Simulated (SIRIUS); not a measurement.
NbW under changes of volume

One of the cells (13.563 Å³/atom); the others are scaled copies at fixed shape and fractional positions:

```xyz
2
Lattice="2.8007 0.0000 0.0000 -1.4003 2.4254 0.0000 0.0000 0.0000 3.9933" Properties=species:S:1:pos:R:3 pbc="T T T"
Nb    0.0000    1.6170    0.0000
W     1.4003    0.8085    1.9966
```

The cell was built by a generator and needn't be a form met in nature.

* Program: SIRIUS 7.10.0
* Functional: PBE
* Potentials or basis: PseudoDojo 0.4.1 PBE standard (scalar relativistic)
* Cutoff: 1127 eV
* Density cutoff: 4507 eV
* k mesh: 11 × 11 × 7
* Occupations: fermi-dirac, width 0.05 eV
* Spin: no spin polarisation

| volume (Å³/atom) | energy over the lowest point (meV/atom) | pressure (GPa) |
| --- | --- | --- |
| 12.749 | ? | ? |
| 13.020 | 701.43 | 109.1 |
| 13.292 | 526.63 | 97.6 |
| 13.563 | 370.50 | 87.0 |
| 13.834 | 231.59 | 77.3 |
| 14.105 | 108.51 | 68.3 |
| 14.377 | 0.00 | 60.1 |

**Question.** What does the run at 12.749 Å³/atom give?

**Answer.** Energy over the lowest point 896.54 meV/atom; pressure 121.6 GPa.

Worked out: A Birch-Murnaghan fit of order 3 (a polynomial in V^(-2/3)) to the other rows has no minimum within the range. 

Energies are extrapolated to zero smearing.

Run times: 7 timed runs behind this (PBE single point; inputs of 2 atoms) needed 63 to 69 s of wall time each (median 67 s), on one thread of Arm Neoverse V2. The hosts were shared, so the times are rough.
